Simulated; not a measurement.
**K2PdC2: single points about a listed cell**

How do energy, forces, pressure and gap of K2PdC2 change under moves of single atoms, random distortions, further strains and shifts, swapped elements? Each case is one self-consistent run.

Computed with an electronic-structure code (DFT PBEsol, scalar-relativistic, plane waves, PAW, unless a step's input says otherwise).

## (1) The starting structure

It takes space group P-3m1 (No. 164, trigonal). Conventional cell: a = 5.118 Å, b = 5.118 Å, c = 5.258 Å, α = 90.00°, β = 90.00°, γ = 120.00°. K (site symmetry 3m) has 6 C at 3.00 to 3.45 Å and 3 Pd at 3.30 Å as nearest neighbours. Pd (site symmetry -3m) is surrounded by 2 C at 2.00 Å. Around C (site symmetry 3m) lie 1 C at 1.26 Å.

As a file:

```xyz
5
Lattice="5.1182 0.0000 0.0000 -2.5591 4.4325 0.0000 0.0000 0.0000 5.2581" Properties=species:S:1:pos:R:3 pbc="T T T"
K     2.5591    1.4775    3.7869
K     0.0000    2.9550    1.4712
Pd    0.0000    0.0000    0.0000
C     0.0000    0.0000    3.2611
C     0.0000    0.0000    1.9971
```

The structure comes from the Materials Project (structure only).

## (2) Substitution of an element, cell strained: K → Rb, first probe

Against the listed cell: Rb takes all sites of K, and lengths are scaled by 1.029 as a first guess of the size; strain xx, yy, zz, yz, xz, xy = +3.5, +3.5, +5.0, +0.0, +0.0, +0.0 %; atoms moved by 0.15 Å root mean square, at most 0.23 Å.

The input, input.yaml:

```yaml
crystal:
  lattice:
    - [5.4544712244, 0.0, 0.0]
    - [-2.7272356122, 4.7237106445, 0.0]
    - [0.0, 0.0, 5.6848003854]
  atoms:
    - { symbol: Rb, position: [0.6666666667, 0.3333333333, 0.6773491718] }
    - { symbol: Rb, position: [0.3333333333, 0.6666666667, 0.3226508282] }
    - { symbol: Pd, position: [0.0, 0.0, 0.0] }
    - { symbol: C, position: [0.0, 0.0, 0.634284528] }
    - { symbol: C, position: [0.0, 0.0, 0.365715472] }
basis:
  ecutwfc: 420
kpoints:
  mp_grid: { grid: [6, 6, 4] }
hamiltonian:
  xc: pbesol
scf:
  occupations: { method: gaussian, width: 0.1 }
output:
  forces: true
  stress: true
  eigenvalues: true
```

The log of the run (excerpt; [...] marks lines left out):

```text
Warning: RAYON_NUM_THREADS=1 ignored (pool sized by the plan → 1); use --threads N
[...]
Pseudopotentials: kind: paw
Pseudopotential: Rb, paw, valence charge 9, recommended cutoff 420 eV (normal), Rb.paw
Pseudopotential: Pd, paw, valence charge 18, recommended cutoff 420 eV (normal), Pd.paw
Pseudopotential: C, paw, valence charge 4, recommended cutoff 420 eV (normal), C.paw
Functional definition: PBEsol
[...]
Crystal: 5 atoms, lattice volume = 146.471 Å³
Basis set: ecut = 420 eV, 2845 PW (Γ), exchange–correlation on 80×80×80 points (8 copies of the dense FFT grid, shifted against one another)
Bands: 27, of which v1, the nominal top of the filled ones, is band 22 counted from 1 (21 counted from 0)
Symmetry: 12 space group operations
Space group: P-3m1 (ITA 164), of the structure as read, at distance tolerance 5.3e-5 Å
k-points: 24 of 144
[...]
SCF iter   1: F=—  HF=-13831.851309 eV  |F-HF|=—  |Δ(HF+E_count)|=         —  Δρ=5.46e-3  dr2=6.59e-2  ethr=1.77e-3  ⟨swp⟩=6.6  Hψ=3030  notcnv=0
[...]
SCF iter   8: F=-13831.838349 eV  HF=-13831.838349 eV  |F-HF|=6.08e-10  |Δ(HF+E_count)|=   1.56e-7  Δρ=2.12e-6  dr2=8.78e-9  ethr=2.27e-10  ⟨swp⟩=7.0  Hψ=2842  notcnv=0
[...]
SCF converged after 8 iterations
Free energy (F): -13831.838349 eV
[...]
E sigma→0 (E₀):  -13831.838349 eV
Fermi energy:    4.978972 eV
[...]
--- Forces (eV/Å), atoms counted from 1 ---
  atom   1  Rb    -0.00000000    -0.00000000     0.27900038
  atom   2  Rb    -0.00000000     0.00000000    -0.27900038
  atom   3  Pd    -0.00000000     0.00000000     0.00000000
  atom   4  C      0.00000000     0.00000000    -7.28672358
  atom   5  C     -0.00000000    -0.00000000     7.28672358
[...]
--- Stress (GPa, compression-positive) ---
       -0.924637      -0.000000      -0.000000
        0.000000      -0.924637      -0.000000
       -0.000000      -0.000000     -22.848703
  P = ⅓ Tr σ = -8.2327 GPa (-82.327 kbar)
--- Band table (eV; the first three rows and the last of 24) ---
  k-point 0: bands = ["-78.6528", "-44.7360", "-44.2504", "-44.2504", "-22.4451", "-22.3541", "-7.3396", "-6.6563", "-6.6563", "-6.6478", "-6.4549", "-6.3711", "-6.3711", "-1.1348", "-0.1949", "2.5141", "2.5141", "2.6341", "2.6341", "3.1361", "3.3385", "3.3385", "7.8730", "8.1031", [...]
[...]
```

Wall time 5 s (1 thread of an Arm CPU, shared host); peak memory 0.4 GiB.

## (3) Substitution of an element, cell strained: K → Rb

Changes to input.yaml since step 2:

```diff
@@ -14,3 +14,3 @@
 kpoints:
-  mp_grid: { grid: [6, 6, 4] }
+  mp_grid: { grid: [6, 6, 6] }
 hamiltonian:
@@ -18,3 +18,3 @@
 scf:
-  occupations: { method: gaussian, width: 0.1 }
+  occupations: { method: gaussian, width: 0.02 }
 output:
```

The log of the run (excerpt; [...] marks lines left out):

```text
Warning: RAYON_NUM_THREADS=1 ignored (pool sized by the plan → 1); use --threads N
[...]
[... 5 set-up lines as earlier in the session ...]
[...]
Crystal: 5 atoms, lattice volume = 146.471 Å³
Basis set: ecut = 420 eV, 2845 PW (Γ), exchange–correlation on 80×80×80 points (8 copies of the dense FFT grid, shifted against one another)
Bands: 27, of which v1, the nominal top of the filled ones, is band 22 counted from 1 (21 counted from 0)
[... 2 set-up lines as earlier in the session ...]
k-points: 34 of 216
[...]
SCF iter   1: F=—  HF=-13831.864740 eV  |F-HF|=—  |Δ(HF+E_count)|=         —  Δρ=5.24e-3  dr2=6.18e-2  ethr=1.77e-3  ⟨swp⟩=7.2  Hψ=4471  notcnv=0
[...]
SCF iter   7: F=-13831.852435 eV  HF=-13831.852434 eV  |F-HF|=1.27e-7  |Δ(HF+E_count)|=   6.60e-7  Δρ=5.54e-6  dr2=7.46e-8  ethr=2.27e-10  ⟨swp⟩=5.2  Hψ=4446  notcnv=0
[...]
SCF converged after 7 iterations
Free energy (F): -13831.852435 eV
[...]
E sigma→0 (E₀):  -13831.852435 eV
Fermi energy:    4.969946 eV
[...]
--- Forces (eV/Å), atoms counted from 1 ---
  atom   1  Rb     0.00000000    -0.00000000     0.27801887
  atom   2  Rb    -0.00000000     0.00000000    -0.27801887
  atom   3  Pd    -0.00000000    -0.00000000     0.00000000
  atom   4  C      0.00000000     0.00000000    -7.18762689
  atom   5  C      0.00000000    -0.00000000     7.18762689
[...]
--- Stress (GPa, compression-positive) ---
       -0.907646       0.000000      -0.000000
       -0.000000      -0.907646      -0.000000
       -0.000000      -0.000000     -23.001108
  P = ⅓ Tr σ = -8.2721 GPa (-82.721 kbar)
--- Band table (eV; the first three rows and the last of 34) ---
[... band rows left out ...]
[...]
```

It took 6.9 s on 1 thread of an Arm CPU, shared host; peak memory 0.42 GiB.

## (4) A random distortion, cell strained

What differs from the listed cell: strain xx, yy, zz, yz, xz, xy = -2.3, -0.6, -1.1, +0.1, +0.8, -0.2 %; atoms moved by 0.10 Å root mean square, at most 0.14 Å.

The input, input.yaml:

```yaml
crystal:
  lattice:
    - [4.9983161907, -0.0103899136, 0.0427880188]
    - [-2.5081560245, 4.4129834761, -0.0180696513]
    - [0.0439580268, 0.0039436029, 5.198877974]
  atoms:
    - { symbol: K, position: [0.6726034586, 0.351724854, 0.7385202881] }
    - { symbol: K, position: [0.3406542847, 0.675591698, 0.2753515448] }
    - { symbol: Pd, position: [0.0043957091, -0.0075307772, -0.0118444989] }
    - { symbol: C, position: [0.0116402221, 0.0060282315, 0.6133502488] }
    - { symbol: C, position: [-0.0292948025, -0.0258162624, 0.3846224172] }
basis:
  ecutwfc: 420
kpoints:
  mp_grid: { grid: [6, 6, 6] }
hamiltonian:
  xc: pbesol
scf:
  occupations: { method: gaussian, width: 0.02 }
output:
  forces: true
  stress: true
  eigenvalues: true
```

The log of the run (excerpt; [...] marks lines left out):

```text
Warning: RAYON_NUM_THREADS=1 ignored (pool sized by the plan → 1); use --threads N
[...]
[... 1 set-up line as earlier in the session ...]
Pseudopotential: K, paw, valence charge 9, recommended cutoff 420 eV (normal), K.paw
[... 3 set-up lines as earlier in the session ...]
[...]
Crystal: 5 atoms, lattice volume = 114.530 Å³
Basis set: ecut = 420 eV, 2243 PW (Γ), exchange–correlation on 72×72×72 points (8 copies of the dense FFT grid, shifted against one another)
Bands: 27, of which v1, the nominal top of the filled ones, is band 22 counted from 1 (21 counted from 0)
Symmetry: 1 space group operations
Space group: P1 (ITA 1), of the structure as read, at distance tolerance 4.9e-5 Å
k-points: 112 of 216 (time reversal used)
[...]
SCF iter   1: F=—  HF=-10431.522338 eV  |F-HF|=—  |Δ(HF+E_count)|=         —  Δρ=6.23e-3  dr2=6.00e-2  ethr=1.77e-3  ⟨swp⟩=6.6  Hψ=14107  notcnv=0
[...]
SCF iter   8: F=-10431.509637 eV  HF=-10431.509637 eV  |F-HF|=2.69e-8  |Δ(HF+E_count)|=   9.13e-8  Δρ=5.97e-6  dr2=5.65e-8  ethr=2.27e-10  ⟨swp⟩=6.2  Hψ=12360  notcnv=0
[...]
SCF converged after 8 iterations
Free energy (F): -10431.509637 eV
[...]
E sigma→0 (E₀):  -10431.509637 eV
Fermi energy:    5.941004 eV
[...]
--- Forces (eV/Å), atoms counted from 1 ---
  atom   1  K      0.12234201    -0.13017348    -0.12321737
  atom   2  K     -0.16623142    -0.19543272     0.04122157
  atom   3  Pd    -0.31721453     0.08657382     1.12413430
  atom   4  C      0.36535378     0.31486072     4.91868871
  atom   5  C     -0.00420729    -0.07577450    -5.96034204
[...]
--- Stress (GPa, compression-positive) ---
        1.066724       0.601761       1.142773
        0.601760       0.204782       1.198826
        1.142772       1.198825       8.668504
  P = ⅓ Tr σ = 3.3133 GPa (33.133 kbar)
--- Band table (eV; the first three rows and the last of 112) ---
[... band rows left out ...]
[...]
```

It took 29 s on 1 thread of an Arm CPU, shared host; peak memory 0.5 GiB.

## (5) A distortion that keeps the symmetry

What differs from the listed cell: strain xx, yy, zz, yz, xz, xy = +2.9, +2.9, +4.4, +0.0, +0.0, +0.0 %; atoms moved by 0.03 Å root mean square, at most 0.04 Å.

The input, input.yaml:

```yaml
crystal:
  lattice:
    - [5.2688634002, 0.0, 0.0]
    - [-2.6344317001, 4.5629695537, 0.0]
    - [0.0, 0.0, 5.4918087963]
  atoms:
    - { symbol: K, position: [0.6666666667, 0.3333333333, 0.7131220727] }
    - { symbol: K, position: [0.3333333333, 0.6666666667, 0.2868779273] }
    - { symbol: Pd, position: [0.0, 0.0, 0.0] }
    - { symbol: C, position: [0.0, 0.0, 0.6257921773] }
    - { symbol: C, position: [0.0, 0.0, 0.3742078227] }
basis:
  ecutwfc: 420
kpoints:
  mp_grid: { grid: [6, 6, 6] }
hamiltonian:
  xc: pbesol
scf:
  occupations: { method: gaussian, width: 0.02 }
output:
  forces: true
  stress: true
  eigenvalues: true
```

The log of the run (excerpt; [...] marks lines left out):

```text
Warning: RAYON_NUM_THREADS=1 ignored (pool sized by the plan → 1); use --threads N
[...]
[... 5 set-up lines as earlier in the session ...]
[...]
Crystal: 5 atoms, lattice volume = 132.032 Å³
Basis set: ecut = 420 eV, 2569 PW (Γ), exchange–correlation on 72×72×80 points (8 copies of the dense FFT grid, shifted against one another)
Bands: 27, of which v1, the nominal top of the filled ones, is band 22 counted from 1 (21 counted from 0)
[... 1 set-up line as earlier in the session ...]
Space group: P-3m1 (ITA 164), of the structure as read, at distance tolerance 5.1e-5 Å
k-points: 34 of 216
[...]
SCF iter   1: F=—  HF=-10431.274294 eV  |F-HF|=—  |Δ(HF+E_count)|=         —  Δρ=4.60e-3  dr2=4.78e-2  ethr=1.77e-3  ⟨swp⟩=6.7  Hψ=4254  notcnv=0
[...]
SCF iter   7: F=-10431.262389 eV  HF=-10431.262389 eV  |F-HF|=5.17e-8  |Δ(HF+E_count)|=   1.23e-6  Δρ=4.26e-6  dr2=3.69e-8  ethr=2.27e-10  ⟨swp⟩=3.9  Hψ=4181  notcnv=0
[...]
SCF converged after 7 iterations
Free energy (F): -10431.262389 eV
[...]
E sigma→0 (E₀):  -10431.262389 eV
Fermi energy:    4.720925 eV
[...]
--- Forces (eV/Å), atoms counted from 1 ---
  atom   1  K      0.00000000    -0.00000000     0.07879457
  atom   2  K     -0.00000000     0.00000000    -0.07879457
  atom   3  Pd    -0.00000000     0.00000000     0.00000000
  atom   4  C     -0.00000000     0.00000000    -4.68551268
  atom   5  C      0.00000000    -0.00000000     4.68551268
[...]
--- Stress (GPa, compression-positive) ---
       -1.733972      -0.000000      -0.000000
       -0.000000      -1.733972       0.000000
       -0.000000       0.000000     -16.643153
  P = ⅓ Tr σ = -6.7037 GPa (-67.037 kbar)
--- Band table (eV; the first three rows and the last of 34) ---
[... band rows left out ...]
[...]
```

Run time: 6.4 s. Hardware: 1 thread of an Arm CPU, shared host; peak memory 0.4 GiB.

## (6) One atom moved

What differs from the listed cell: atom 4 (C) moved by 0.23 Å.

The input, input.yaml:

```yaml
crystal:
  lattice:
    - [5.1181840614, 0.0, 0.0]
    - [-2.5590920307, 4.4324774185, 0.0]
    - [0.0, 0.0, 5.25813718]
  atoms:
    - { symbol: K, position: [0.6666666667, 0.3333333333, 0.72019821] }
    - { symbol: K, position: [0.3333333333, 0.6666666667, 0.27980179] }
    - { symbol: Pd, position: [0.0, 0.0, 0.0] }
    - { symbol: C, position: [0.0439609044, 0.0, 0.62019678] }
    - { symbol: C, position: [0.0, 0.0, 0.37980322] }
basis:
  ecutwfc: 420
kpoints:
  mp_grid: { grid: [6, 6, 6] }
hamiltonian:
  xc: pbesol
scf:
  occupations: { method: gaussian, width: 0.02 }
output:
  forces: true
  stress: true
  eigenvalues: true
  populations: true
```

The log of the run (excerpt; [...] marks lines left out):

```text
Warning: RAYON_NUM_THREADS=1 ignored (pool sized by the plan → 1); use --threads N
[...]
[... 5 set-up lines as earlier in the session ...]
[...]
Crystal: 5 atoms, lattice volume = 119.287 Å³
Basis set: ecut = 420 eV, 2375 PW (Γ), exchange–correlation on 72×72×72 points (8 copies of the dense FFT grid, shifted against one another)
Bands: 27, of which v1, the nominal top of the filled ones, is band 22 counted from 1 (21 counted from 0)
[... 2 set-up lines as earlier in the session ...]
k-points: 112 of 216 (time reversal used)
[...]
SCF converged after 8 iterations
Free energy (F): -10431.675454 eV
[...]
E sigma→0 (E₀):  -10431.675454 eV
Fermi energy:    5.580899 eV
[...]
--- Forces (eV/Å), atoms counted from 1 ---
  atom   1  K      0.24119202     0.06835776     0.02882296
  atom   2  K      0.00235041    -0.00296396    -0.01232516
  atom   3  Pd     0.51420568     0.00247413     0.04320815
  atom   4  C     -1.12630106    -0.06253122    -0.63829096
  atom   5  C      0.36860941    -0.00533708     0.57855925
[...]
--- Stress (GPa, compression-positive) ---
       -0.372998       0.474603      -0.018464
        0.474603      -0.267465       0.063787
       -0.018465       0.063787      -3.253003
  P = ⅓ Tr σ = -1.2978 GPa (-12.978 kbar)
--- Band table (eV; the first three rows and the last of 112) ---
[... band rows left out ...]
[...]
--- Löwdin populations: 5 sites ---
  site symbol       q [e]
     0      K      8.4264
     1      K      8.4276
     2     Pd     17.3873
     3      C      4.7199
     4      C      4.6960
  spilling = 0.007791 (of n_electrons = 44.000000)
```

Wall time 41 s (1 thread of an Arm CPU, shared host); peak memory 0.51 GiB.

Site by site:

```csv
atom,Löwdin electrons
K1,8.43
K2,8.43
Pd3,17.39
C4,4.72
C5,4.70
```

The Löwdin counts miss 0.34 of the 44 electrons, which the atomic orbitals do not span, so they are no charges.

Sizes of the forces (eV/Å): K1 0.25, K2 0.01, Pd3 0.52, C4 1.30, C5 0.69.

## (7) A distortion of lower symmetry

Against the listed cell: strain xx, yy, zz, yz, xz, xy = +0.2, +0.2, +9.2, +0.0, +0.0, +0.0 %; atoms moved by 0.03 Å root mean square, at most 0.05 Å.

The input, input.yaml:

```yaml
crystal:
  lattice:
    - [5.126680247, 0.0, 0.0]
    - [-2.5633401235, 4.439835331, 0.0]
    - [0.0, 0.0, 5.7400980339]
  atoms:
    - { symbol: K, position: [0.6666666667, 0.3333333333, 0.7212588536] }
    - { symbol: K, position: [0.3333333333, 0.6666666667, 0.2837901332] }
    - { symbol: Pd, position: [0.0, 0.0, -0.0095621757] }
    - { symbol: C, position: [0.0, 0.0, 0.6271495905] }
    - { symbol: C, position: [0.0, 0.0, 0.3773635984] }
basis:
  ecutwfc: 420
kpoints:
  mp_grid: { grid: [6, 6, 6] }
hamiltonian:
  xc: pbesol
scf:
  occupations: { method: gaussian, width: 0.02 }
output:
  forces: true
  stress: true
  eigenvalues: true
```

The log of the run (excerpt; [...] marks lines left out):

```text
Warning: RAYON_NUM_THREADS=1 ignored (pool sized by the plan → 1); use --threads N
[...]
[... 5 set-up lines as earlier in the session ...]
[...]
Crystal: 5 atoms, lattice volume = 130.654 Å³
Basis set: ecut = 420 eV, 2581 PW (Γ), exchange–correlation on 72×72×80 points (8 copies of the dense FFT grid, shifted against one another)
Bands: 27, of which v1, the nominal top of the filled ones, is band 22 counted from 1 (21 counted from 0)
Symmetry: 6 space group operations
Space group: P3m1 (ITA 156), of the structure as read, at distance tolerance 5.1e-5 Å
k-points: 34 of 216 (time reversal used)
[...]
SCF iter   1: F=—  HF=-10430.626245 eV  |F-HF|=—  |Δ(HF+E_count)|=         —  Δρ=5.06e-3  dr2=5.22e-2  ethr=1.77e-3  ⟨swp⟩=6.6  Hψ=4234  notcnv=0
[...]
SCF iter   8: F=-10430.613675 eV  HF=-10430.613675 eV  |F-HF|=2.76e-8  |Δ(HF+E_count)|=   3.23e-7  Δρ=4.47e-6  dr2=4.73e-8  ethr=2.27e-10  ⟨swp⟩=5.7  Hψ=3638  notcnv=0
[...]
SCF converged after 8 iterations
Free energy (F): -10430.613675 eV
[...]
E sigma→0 (E₀):  -10430.613675 eV
Fermi energy:    4.649956 eV
[...]
--- Forces (eV/Å), atoms counted from 1 ---
  atom   1  K      0.00000000    -0.00000000     0.02983560
  atom   2  K     -0.00000000     0.00000000    -0.06705171
  atom   3  Pd     0.00000000    -0.00000000     0.33877333
  atom   4  C     -0.00000000     0.00000000    -6.01345088
  atom   5  C      0.00000000    -0.00000000     5.71191542
[...]
--- Stress (GPa, compression-positive) ---
       -0.835265       0.000000      -0.000000
        0.000000      -0.835265      -0.000000
       -0.000000       0.000000     -24.125997
  P = ⅓ Tr σ = -8.5988 GPa (-85.988 kbar)
--- Band table (eV; the first three rows and the last of 34) ---
[... band rows left out ...]
[...]
```

It took 11 s on 1 thread of an Arm CPU, shared host; peak memory 0.37 GiB.

## (8) Summary of results

```
step                                               case  energy (meV/atom)  pressure (GPa)  largest force (eV/Å)  gap on the mesh (eV)
                               listed cell, run earlier                  0            -0.6                  0.60                  1.37
   3  substitution of an element, cell strained: K → Rb                n/a            -8.3                  7.19                  1.04
   4                 a random distortion, cell strained              +56.8             3.3                  5.96                  1.55
   5               a distortion that keeps the symmetry             +106.2            -6.7                  4.69                  1.20
   6                                     one atom moved              +23.6            -1.3                  1.30                  1.34
   7                     a distortion of lower symmetry             +236.0            -8.6                  6.01                  1.34
```

Energies are counted from the listed cell, with the smearing taken to zero. Other atoms or functionals have another zero of energy (n/a). 

**Reading.** At the listed geometry the pressure is -0.6 GPa and the largest force 0.60 eV/Å: not this functional's equilibrium. The comparable points lie above the listed cell. The costliest is step 7, at 236 meV/atom. Among the distorted cells of the listed formula and level the largest force, 6.01 eV/Å, acts on C4 in step 7. Among the distorted cells of the listed formula and level the gap runs from 1.20 eV to 1.55 eV.

The gaps are Kohn-Sham values of a semilocal functional, not quasiparticle or optical gaps. Such gaps usually fall short of the measured ones.
